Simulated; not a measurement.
# TiCd: response to strain

Aim: deform TiCd (equal xx and yy strain of +1 %) and compute stress, forces and field gradients with LAPW, PAW and all-electron datasets made for the crystal.

Computed with an electronic-structure code (DFT PBEsol, scalar-relativistic, unless a step's input says otherwise).

## Step 1: The structure to begin with

The structure is tetragonal, space group P4/nmm (No. 129). The conventional cell has a = 2.904 Å, b = 2.904 Å, c = 8.954 Å, α = 90.00°, β = 90.00°, γ = 90.00°. Around Ti (site symmetry 4mm) lie 8 Ti at 2.82 to 2.90 Å and 4 Cd at 3.12 Å. Cd (site symmetry 4mm) has 8 Cd at 2.90 to 3.10 Å and 4 Ti at 3.12 Å in its first shell of neighbours.

As a file:

```xyz
4
Lattice="2.9040 0.0000 0.0000 0.0000 2.9040 0.0000 0.0000 0.0000 8.9540" Properties=species:S:1:pos:R:3 pbc="T T T"
Ti    0.0000    1.4520    5.4440
Ti    1.4520    0.0000    3.5100
Cd    0.0000    1.4520    1.1640
Cd    1.4520    0.0000    7.7900
```

Atoms are numbered in the order of the input: Ti1, Ti2, Cd3, Cd4.

## Step 2: After the deformation

Space group P4/nmm before, P4/nmm after.

## Step 3: Full-potential LAPW

File input.yaml:

```yaml
crystal:
  lattice:
    - [2.93304, 0.0, 0.0]
    - [0.0, 2.93304, 0.0]
    - [0.0, 0.0, 8.954]
  atoms:
    - { symbol: Ti, position: [0.0, 0.5, 0.608] }
    - { symbol: Ti, position: [0.5, 0.0, 0.392] }
    - { symbol: Cd, position: [0.0, 0.5, 0.13] }
    - { symbol: Cd, position: [0.5, 0.0, 0.87] }
kpoints:
  mp_grid: { grid: [11, 11, 4] }
  band_path:
    path:
      - [0.0, 0.0, 0.0]
      - [0.0, 0.5, 0.0]
      - [0.5, 0.5, 0.0]
      - [0.0, 0.0, 0.0]
      - [0.0, 0.0, 0.5]
      - [0.0, 0.5, 0.5]
      - [0.5, 0.5, 0.5]
      - [0.0, 0.0, 0.5]
      - [0.0, 0.5, 0.0]
    npoints: 5
scf:
  occupations: { method: fermi_dirac, width: 0.08 }
hamiltonian:
  xc: pbesol
  pseudopotentials: { kind: all_electron, lapw: { basis_error: 0.001 } }
output:
  forces: true
  stress: true
  eigenvalues: true
```

Run with:

```sh
> dft run input.yaml --threads 1 --pin off --max-ram 4096MiB --backend cpu --events-out ev --progress --plain --runs-dir out
```

Standard output (excerpt; [...] marks lines left out):

```text
LAPW: plane waves up to 7.805 Å⁻¹, error target 1.0e-3 eV per atom; small_component_spin mean_spin; Ti in spheres of 1.418 Å, 12 of its electrons in bands, Dirac shells []; Cd in spheres of 1.467 Å, 20 of its electrons in bands, Dirac shells []
[...]
Pseudopotentials: kind: all_electron
Pseudopotential: Ti, LAPW, valence charge 12, Koelling and Harmon's equation, gaussian nucleus
Pseudopotential: Cd, LAPW, valence charge 20, Koelling and Harmon's equation, gaussian nucleus
Functional definition: PBEsol
[...]
Crystal: 4 atoms, lattice volume = 77.029 Å³
Basis set: ecut = 232.10883800133797 eV, 627 PW (Γ), exchange–correlation at level 2
Bands: 39, of which v1, the nominal top of the filled ones, is band 32 counted from 1 (31 counted from 0)
Symmetry: 16 space group operations
Space group: P4/nmm (ITA 129), of the structure as read, at distance tolerance 4.3e-5 Å
k-points: 63 of 484
[...]
SCF iter   1: F=—  HF=-350749.468753 eV  |F-HF|=—  |Δ(HF+E_count)|=         —  Δρ=5.51e-2  dr2=3.71e1  ethr=5.80e-2  ⟨swp⟩=2.0  Hψ=15725  notcnv=0
[...]
the basis was enlarged: its passes take 326.0 KiB over the memory plan, 1 of 1 planned eigensolver slots
[...]
SCF iter  11: F=-350745.578429 eV  HF=-350745.578429 eV  |F-HF|=2.28e-8  |Δ(HF+E_count)|=   1.24e-7  Δρ=6.11e-6  dr2=5.10e-8  ethr=1.22e-9  ⟨swp⟩=2.0  Hψ=7343  notcnv=0
[...]
NSCF: frozen V_eff on 41 k-points
SCF converged after 11 iterations
Free energy (F): -350745.578429 eV
[...]
E sigma→0 (E₀):  -350745.548624 eV
Entropy (-TS):   -0.059610 eV (-14.903 meV/atom)
Fermi energy:    14.882912 eV
[...]
--- Forces (eV/Å), atoms counted from 1 ---
  atom   1  Ti     0.00000000     0.00000000     0.07433029
  atom   2  Ti     0.00000000     0.00000000    -0.07433029
  atom   3  Cd     0.00000000     0.00000000     0.23234288
  atom   4  Cd     0.00000000     0.00000000    -0.23234288
[...]
--- Stress (GPa, compression-positive) ---
       -5.217834       0.000000       0.000000
        0.000000      -5.217834       0.000000
        0.000000       0.000000      -4.197032
  P = ⅓ Tr σ = -4.8776 GPa (-48.776 kbar)
--- Band table (eV; the first three rows and the last of 63) ---
[...]
```

It took 57 s on 1 thread of Arm Neoverse V1, shared host; peak memory 0.58 GiB.

In short: pressure -4.88 GPa; no gap; largest force 0.232 eV/Å.

## Step 4: Frozen-core PAW

File input.yaml:

```yaml
crystal:
  lattice:
    - [2.93304, 0.0, 0.0]
    - [0.0, 2.93304, 0.0]
    - [0.0, 0.0, 8.954]
  atoms:
    - { symbol: Ti, position: [0.0, 0.5, 0.608] }
    - { symbol: Ti, position: [0.5, 0.0, 0.392] }
    - { symbol: Cd, position: [0.0, 0.5, 0.13] }
    - { symbol: Cd, position: [0.5, 0.0, 0.87] }
kpoints:
  mp_grid: { grid: [11, 11, 4] }
scf:
  occupations: { method: fermi_dirac, width: 0.08 }
hamiltonian:
  xc: pbesol
  pseudopotentials: { kind: paw }
output:
  forces: true
  stress: true
  eigenvalues: true
  efg: { contact_densities: true }
  write_density: true
  write_potential: true
  elf: true
  volumetric_format: npy
```

Run with:

```sh
> dft run input.yaml --threads 1 --pin off --max-ram 4096MiB --backend cpu --events-out ev --progress --plain --runs-dir out
```

Standard output:

```text
Cd: output.efg is read without spin–orbit coupling, which moves field gradients at and beside such atoms by some per cent and up to a factor of two; PAW files take it under magnetization.noncollinear and magnetization.spin_orbit
Engine: dft
Pseudopotentials: kind: paw
Pseudopotential: Ti, paw, valence charge 12, recommended cutoff 420 eV (normal)
Pseudopotential: Cd, paw, valence charge 20, recommended cutoff 420 eV (normal)
[... 1 set-up line as earlier in the session ...]
  exchange = pbesol_x
  correlation = pbesol_c
Crystal: 4 atoms, lattice volume = 77.029 Å³
Basis set: ecut = 420 eV, 1497 PW (Γ), exchange–correlation on 40×40×120 points (8 copies of the dense FFT grid, shifted against one another)
Bands: 39, of which v1, the nominal top of the filled ones, is band 32 counted from 1 (31 counted from 0)
[... 2 set-up lines as earlier in the session ...]
k-points: 63 of 484
Non-local potential: Ti, projectors of the file, l = 0: 3, l = 1: 2, l = 2: 3, l = 3: 1
Non-local potential: Cd, projectors of the file, l = 0: 3, l = 1: 2, l = 2: 2, l = 3: 1
PAW form: soft (Blöchl's): semilocal exchange-correlation on the pseudo side does not see the compensation charge
PAW frozen core: Ti, regenerated for the run's functional, and the local potential with it (the file was generated under x = pbe(κ = 0.804, μ = 0.2195149727645171), c = pbe(β = 0.06672455060314922))
PAW frozen core: Cd, regenerated for the run's functional, and the local potential with it (the file was generated under x = pbe(κ = 0.804, μ = 0.2195149727645171), c = pbe(β = 0.06672455060314922))
PAW one-centre angular grid: Ti, 590 points (default); XC on 64 Gauss nodes
PAW one-centre angular grid: Cd, 590 points (default); XC on 64 Gauss nodes
Initial density: superposition of atomic densities (neutral atoms: chi_scale 0, normalization atom), corrected by the library's trained network
Initial wavefunctions: pseudopotential atomic-orbital guess
Functional: x = pbesol(κ = 0.804, μ = 0.12345679012345678), c = pbesol(β = 0.046)
SCF iter   1: F=—  HF=-21316.232319 eV  |F-HF|=—  |Δ(HF+E_count)|=         —  Δρ=8.63e-3  dr2=9.13e-2  ethr=1.77e-3  ⟨swp⟩=4.9  Hψ=7671  notcnv=0
preconditioner: auto → Kerker (q_TF=auto, 2.645 Å⁻¹)  [metal: Δε(μ)=0.051 eV  Ē_g=7.916 eV  σ=0.080 eV  W_gap=0.16  n_scr=26 (ndim 8)  ℏωp=23.9 eV  f_vac=0.000  D(μ)=2.56/eV (n_scr^D=18)]
SCF iter   2: F=—  HF=-21316.220344 eV  |F-HF|=—  |Δ(HF+E_count)|=   1.20e-2  Δρ=3.83e-3  dr2=3.00e-2  ethr=1.43e-4  ⟨swp⟩=2.0  Hψ=3309  notcnv=0
SCF iter   3: F=—  HF=-21316.217000 eV  |F-HF|=—  |Δ(HF+E_count)|=   3.34e-3  Δρ=8.91e-4  dr2=2.79e-3  ethr=4.68e-5  ⟨swp⟩=1.9  Hψ=2605  notcnv=0
SCF iter   4: F=—  HF=-21316.216770 eV  |F-HF|=—  |Δ(HF+E_count)|=   2.29e-4  Δρ=2.47e-4  dr2=1.72e-4  ethr=4.36e-6  ⟨swp⟩=2.0  Hψ=2677  notcnv=0
SCF iter   5: F=—  HF=-21316.216759 eV  |F-HF|=—  |Δ(HF+E_count)|=   1.15e-5  Δρ=7.60e-5  dr2=6.36e-6  ethr=2.69e-7  ⟨swp⟩=2.0  Hψ=2660  notcnv=0
SCF iter   6: F=—  HF=-21316.216705 eV  |F-HF|=—  |Δ(HF+E_count)|=   5.37e-5  Δρ=1.95e-5  dr2=9.87e-7  ethr=9.93e-9  ⟨swp⟩=2.8  Hψ=4057  notcnv=0
SCF iter   7: F=-21316.216705 eV  HF=-21316.216705 eV  |F-HF|=3.50e-8  |Δ(HF+E_count)|=   1.22e-7  Δρ=5.46e-6  dr2=4.79e-8  ethr=1.56e-10  ⟨swp⟩=5.4  Hψ=13263  notcnv=0
SCF 1 converged in 7 iterations: F = -21316.216705 eV  dr2 = 4.79e-8
SCF converged after 7 iterations
Free energy (F): -21316.216705 eV
Harris-Foulkes:  -21316.216705 eV  (|F-HF|=3.50e-8)
Internal energy: -21316.157067 eV  (E = F + TS)
E sigma→0 (E₀):  -21316.186886 eV
Entropy (-TS):   -0.059638 eV (-14.910 meV/atom)
Fermi energy:    14.059970 eV
--- Per-component energies (eV) ---
  E_band       = -1101.932731
  E_kinetic    = 1551.244897
  E_local      = -8088.151044  (includes V_loc(G=0)·N_el)
  E_nonlocal   = 88.437071
  E_hartree    = 3722.892774
  E_xc         = -544.992524
  E_vxc        = -686.015233  (∫ρ·V_xc dr)
  E_paw        = -10068.335063  (= ΣΔE_a)
  E_vpaw       = -1413.219264  (= ΣTr[D̂ρ^β])
  E_aug_tail   = 0.000251  (compensation charges beyond the density's cutoff)
  E_ewald      = -7978.216117
  E_core_change = 0.962688  (= ΣΔE_core)
  E_smearing   = -0.059638  (= −TS)
  E_closure    = 0.000000  (closes the sum)
  Σ components = -21316.216705   (vs F -21316.216705, Δ=0.00e0)
--- Forces (eV/Å), atoms counted from 1 ---
  atom   1  Ti     0.00000000     0.00000000     0.07331898
  atom   2  Ti     0.00000000     0.00000000    -0.07331898
  atom   3  Cd     0.00000000     0.00000000     0.23186419
  atom   4  Cd     0.00000000     0.00000000    -0.23186419
  max |Σ_I F_I| component: 2.78e-17 eV/Å
--- Stress (GPa, compression-positive) ---
       -5.203557       0.000000       0.000000
        0.000000      -5.203557       0.000000
        0.000000       0.000000      -4.186198
  P = ⅓ Tr σ = -4.8644 GPa (-48.644 kbar)
--- PAW observables at the nuclei: V_zz in 10²¹ V/m², potentials from the cell's mean, atoms counted from 1 ---
  atom   1  Ti V_zz =    -0.129054   η = 0.0000   by run symmetry: allowed
            electrostatic potential = -2531.895334 V   contact ρ = 56643.204233 e/Å³
  atom   2  Ti V_zz =    -0.129054   η = 0.0000   by run symmetry: allowed
            electrostatic potential = -2531.895334 V   contact ρ = 56643.204233 e/Å³
  atom   3  Cd V_zz =    -4.194466   η = 0.0000   by run symmetry: allowed
            electrostatic potential = -7709.582825 V   contact ρ = 1034417.724456 e/Å³
  atom   4  Cd V_zz =    -4.194466   η = 0.0000   by run symmetry: allowed
            electrostatic potential = -7709.582825 V   contact ρ = 1034417.724456 e/Å³
--- Band table (eV; the first three rows and the last of 63) ---
  k-point 0: bands = ["-88.6606", "-88.6587", "-49.7247", "-49.7247", "-49.7226", "-49.7183", "-49.7183", "-49.7018", "-42.6851", "-42.5777", "-19.1470", "-18.9009", "-18.9009", "-18.7944", "-18.7409", "-18.7409", "4.3062", "4.5680", "4.5840", "5.0340", "5.4290", "5.4290", "5.7537", "5.8544", "5.8847", "5.8847", "5.9796", "8.3504", "9.2252", "12.1836", "12.6048", "13.8259", "14.1430", "15.1845", "15.1845", "16.1371", "16.3782", "16.7467", "16.7467"]
  k-point 1: bands = ["-88.6606", "-88.6587", "-49.7247", "-49.7247", "-49.7225", "-49.7183", "-49.7183", "-49.7018", "-42.6851", "-42.5777", "-19.1470", "-18.9009", "-18.9009", "-18.7944", "-18.7409", "-18.7409", "4.3063", "4.5689", "4.5839", "5.0335", "5.4291", "5.4291", "5.8060", "5.8544", "5.8847", "5.8847", "5.9796", "7.8904", "9.9482", "11.9585", "12.6053", "13.5109", "14.1425", "15.1895", "15.1895", "16.0762", "16.3782", "16.7351", "16.7351"]
  k-point 2: bands = ["-88.6606", "-88.6587", "-49.7247", "-49.7247", "-49.7226", "-49.7183", "-49.7183", "-49.7018", "-42.6851", "-42.5777", "-19.1470", "-18.9009", "-18.9009", "-18.7944", "-18.7409", "-18.7409", "4.3064", "4.5697", "4.5838", "5.0330", "5.4291", "5.4291", "5.8545", "5.8660", "5.8846", "5.8846", "5.9796", "7.6029", "10.8365", "11.3487", "12.6057", "13.2645", "14.1420", "15.1947", "15.1947", "16.0410", "16.3782", "16.7235", "16.7235"]
  k-point 62: bands = ["-88.6545", "-88.6545", "-49.7656", "-49.7655", "-49.7564", "-49.7562", "-49.7054", "-49.7050", "-42.5600", "-42.5578", "-19.2325", "-19.2315", "-18.9920", "-18.9762", "-18.8998", "-18.8842", "4.5381", "4.5393", "4.6739", "4.6759", "5.4719", "5.4878", "5.7680", "5.7681", "6.2764", "6.2920", "11.9740", "12.0199", "12.8860", "12.9302", "13.3209", "13.9024", "16.0149", "16.0300", "16.2053", "16.4012", "16.5320", "16.9825", "17.4745"]
```

It took 12 s on 1 thread of Arm Neoverse V1, shared host; peak memory 0.48 GiB.

Read from it: pressure -4.86 GPa; no gap; largest force 0.232 eV/Å; Vzz Ti1 -0.13 (η = 0.00), Cd3 -4.19 (η = 0.00) (10²¹ V/m²).

Density in a lattice plane of the grid's cell (edges 2.93 and 8.95 Å, at 0.000 of the third edge), which holds Ti and Cd.

Ten even steps from '0' (0.09 e/Å³) to '9' (21.69 e/Å³):
```
00001000
00058500
00159510
00012100
00000000
00000000
00000000
00000000
00000000
00000000
00012100
00034300
00023200
00000000
00000000
00000000
00000000
00000000
00000000
00000000
```
Columns run along the first of these edges and rows up along the second, over one cell in 8 and 20 even steps from the bottom left corner. Atoms in the plane (fractional): Ti at (0.50, 0.39), Cd at (0.50, 0.87).

ELF in the same plane.

Values, 12 rows by 6 columns:
```
0.22 0.22 0.47 0.65 0.47 0.22
0.24 0.24 0.51 0.73 0.51 0.24
0.38 0.33 0.23 0.23 0.23 0.33
0.19 0.28 0.45 0.51 0.45 0.28
0.42 0.47 0.56 0.60 0.56 0.47
0.79 0.50 0.16 0.19 0.16 0.50
0.42 0.22 0.65 0.20 0.65 0.22
0.19 0.11 0.60 0.65 0.60 0.11
0.38 0.30 0.13 0.09 0.13 0.30
0.24 0.25 0.24 0.20 0.24 0.25
0.22 0.23 0.23 0.21 0.23 0.23
0.30 0.24 0.18 0.18 0.18 0.24
```
Columns run along the first of these edges and rows up along the second, over one cell in 6 and 12 even steps from the bottom left corner. Atoms in the plane (fractional): Ti at (0.50, 0.39), Cd at (0.50, 0.87).

Both are smooth fields of the valence electrons: close to the nuclei they are not physical.

Outside the cores ELF peaks at 0.79 between the atoms, 1.7 Å from Ti.

[end of part 1 of 2]
